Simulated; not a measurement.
# PC2: what a guessed cell relaxes into, part 3 of 3

The task: take a trial cell of PC2 to zero force and stress.

DFT PBE, scalar-relativistic, plane waves, PAW.

## (7) Final relaxation

The end of the coarse run is made exact in the group found at a tolerance of 0.06 Å and reduced to its primitive cell.

Input file input.yaml:

```yaml
crystal:
  lattice:
    - [2.890321152, 0.0, 0.0]
    - [-1.445160576, 2.5030915428, 0.0]
    - [0.0, 0.0, 3.4467037482]
  atoms:
    - { symbol: P, position: [0.0, 0.0, 0.0] }
    - { symbol: C, position: [0.3333333333, 0.6666666667, 0.288105831] }
    - { symbol: C, position: [0.6666666667, 0.3333333333, 0.711894169] }
basis:
  ecutwfc: 420
kpoints:
  mp_grid: { grid: [18, 18, 14] }
hamiltonian:
  xc: pbe
scf:
  occupations: { method: gaussian, width: 0.1 }
output:
  forces: true
  stress: true
  eigenvalues: true
  write_density: true
  write_potential: true
  elf: true
  volumetric_format: npy
relax:
  adjacent_minimum: "off"
  f_tol: 0.01
  max_steps: 80
  cell: { stress_tol: 0.05 }
```

Started as:

```sh
$ dft run input.yaml --threads 1 --pin off --max-ram 2560MiB --backend cpu --events-out ev --progress --plain --runs-dir out
```

The program printed, shortened:

```text
Warning: RAYON_NUM_THREADS=1 ignored (pool sized by the plan → 1); use --threads N
[...]
Pseudopotentials: kind: paw
Pseudopotential: P, paw, valence charge 5, recommended cutoff 420 eV (normal), P.paw
Pseudopotential: C, paw, valence charge 4, recommended cutoff 420 eV (normal), C.paw
Functional definition: PBE
[...]
Crystal: 3 atoms, lattice volume = 24.936 Å³
[...]
  cell:  # Å, volume = 24.9785 Å³
    - [2.8868188083461437, -2.2864352272043613e-33, -2.500788529754769e-34]
    - [-1.4434094041730718, 2.5000584241504806, 2.7108471574581607e-19]
    - [-1.5194951105747553e-33, 3.732778805241749e-19, 3.4609668526785637]
  atoms:
    - { symbol: P, position: [3.457364795260432e-35, -9.517571279219306e-36, 0.0] }
    - { symbol: C, position: [0.33333333333333337, 0.6666666666666667, 0.2900847547759341] }
    - { symbol: C, position: [0.6666666666666667, 0.33333333333333337, 0.7099152452240661] }
```

Wall time 61 s (1 thread of Arm Neoverse V2, shared host); peak memory 0.41 GiB.

Step by step:

```
step  E - E(step 1) (eV/cell)  largest force component (eV/Å)  pressure (GPa)  volume (Å³)
   1                   0.0000                          0.0627            0.86        24.94
   2                  -0.0004                          0.0519            0.35        25.01
   3                  -0.0006                          0.0365            0.09        25.02
   4                  -0.0007                          0.0171           -0.14        25.02
   5                  -0.0008                          0.0012           -0.18        25.01
   6                  -0.0009                          0.0002            0.00        24.98
   7                  -0.0010                          0.0004            0.00        24.98
```

Step 1 is the start. Step 7 repeats the geometry before it on a plane-wave basis chosen anew for that cell, so its energy need not be comparable with the rows above.

|  | before | after | change |
| --- | --- | --- | --- |
| a (Å) | 2.890 | 2.887 | -0.1 % |
| b (Å) | 2.890 | 2.887 | -0.1 % |
| c (Å) | 3.447 | 3.461 | +0.4 % |
| volume (Å³/atom) | 8.31 | 8.33 | +0.2 % |
| shortest distance (Å) | 1.942 | 1.946 | +0.2 % |
| space group (0.01 Å) | P-3m1 | P-3m1 | same |

The run keeps the 12 symmetry operations of the start, so it could not have lowered the symmetry.

Density in a lattice plane of the grid's cell (edges 2.89 and 3.46 Å, at 0.333 of the third edge), which holds C.

Ten even steps from '0' (0.11 e/Å³) to '9' (1.69 e/Å³):
```
22222222222222222222
22222222334445544333
22222223345677776543
22111123457899998653
21111122468999999753
21100112368999999753
11000012357898988642
10000011235677776432
10000001123455554321
10000001112233332211
11111111111111111111
11122111100000000001
12222221100000000001
22333321100000000001
23444332100000000011
23444432100000000011
23444432110000000011
23444432110000000012
23344332111000000112
23333322211111111122
```
Columns run along the first of these edges and rows up along the second, over one cell in 20 and 20 even steps from the bottom left corner. Atoms in the plane (fractional): C at (0.67, 0.71).

ELF in the same plane.

Values, 12 rows by 10 columns:
```
0.57 0.51 0.49 0.55 0.61 0.63 0.59 0.58 0.63 0.62
0.65 0.47 0.42 0.59 0.76 0.77 0.58 0.53 0.74 0.78
0.64 0.35 0.28 0.53 0.78 0.70 0.24 0.17 0.61 0.79
0.53 0.21 0.15 0.40 0.74 0.67 0.22 0.15 0.58 0.75
0.37 0.16 0.13 0.28 0.60 0.73 0.61 0.57 0.72 0.67
0.28 0.26 0.27 0.27 0.38 0.61 0.73 0.73 0.68 0.46
0.37 0.52 0.56 0.43 0.28 0.30 0.39 0.40 0.32 0.27
0.53 0.73 0.76 0.61 0.32 0.14 0.09 0.09 0.11 0.25
0.64 0.82 0.85 0.71 0.39 0.13 0.04 0.04 0.08 0.29
0.65 0.85 0.88 0.73 0.41 0.14 0.04 0.04 0.08 0.30
0.57 0.77 0.81 0.65 0.37 0.18 0.10 0.10 0.14 0.30
0.50 0.59 0.62 0.54 0.42 0.34 0.30 0.30 0.32 0.39
```
Columns run along the first of these edges and rows up along the second, over one cell in 10 and 12 even steps from the bottom left corner. Atoms in the plane (fractional): C at (0.67, 0.71).

Both are smooth fields of the valence electrons: close to the nuclei they are not physical.

Maxima of ELF outside the ion cores: 0.89 on the C–P line, 0.7 Å from C; 0.88 on the P–C line, 0.9 Å from P.

## (8) A further run, with the input changed

Input file input.yaml:

```yaml
crystal:
  lattice:
    - [2.8868188083, 0.0, 0.0]
    - [-1.4434094042, 2.5000584242, 0.0]
    - [0.0, 0.0, 3.4609668527]
  atoms:
    - { symbol: P, position: [0.0, 0.0, 0.0] }
    - { symbol: C, position: [0.3333333333, 0.6666666667, 0.2900847548] }
    - { symbol: C, position: [0.6666666667, 0.3333333333, 0.7099152452] }
basis:
  ecutwfc: 420
kpoints:
  mp_grid: { grid: [18, 18, 14] }
hamiltonian:
  xcs: pbe
scf:
  occupations: { method: gaussian, width: 0.1 }
  max_iter: 80
output:
  forces: true
  eigenvalues: true
  stress: true
```

Started as:

```sh
$ dft run input.yaml --threads 1 --pin off --max-ram 2560MiB --backend cpu --events-out ev --progress --plain --runs-dir out
```

The program printed:

```text
Error: YAML parse error: error: line 15 column 3: unknown field `xcs`, expected one of xc, dispersion, noncollinear_xc, pseudopotentials, hubbard, deformation_potential_offset, integrals
  --> <input>:15:3
   |
13 |   mp_grid: { grid: [18, 18, 14] }
14 | hamiltonian:
15 |   xcs: pbe
   |   ^ unknown field `xcs`, expected one of xc, dispersion, noncollinear_xc, pseudopotentials, hubbard, deformation_potential_offset, integrals
16 | scf:
17 |   occupations: { method: gaussian, width: 0.1 }
   |
```

Run time: 0.02 s. Hardware: 1 thread of Arm Neoverse V2, shared host; peak memory 0.021 GiB.

## (9) Why it ended so

Nothing was computed: the input was turned down at the start. It says: «line 15 column 3: unknown field `xcs`, expected one of xc, dispersion, noncollinear_xc, pseudopotentials, hubbard, deformation_potential_offset, ...»

Look at the input: hamiltonian.xcs is pbe. One keyword is written wrongly, so the input can't be read.

Remedy: write the keyword in its listed form.

## (10) What came out

The summary covers parts 1 to 3. Changes of volume or cell count from the first structure of part 1.

| quantity | value |
| --- | --- |
| symmetry at the end (tolerance 0.05 Å) | space group P-3m1 (No. 164) |
| conventional cell | a = 2.887 Å, b = 2.887 Å, c = 3.461 Å, α = 90.00°, β = 90.00°, γ = 120.00° |
| volume | 8.33 Å³/atom |
| energy over the elements, black P | +1.88 eV/atom |
| gap on the mesh | none (metal) |

What this shows: The space group P-3m1 (No. 164) is kept, and the volume per atom shrinks by 47.5 % from the first guess. The formation energy is positive, so the separate elements lie lower. No finished test with a distortion of lower symmetry is shown, so the end may be a saddle point. Other magnetic orders were not searched.
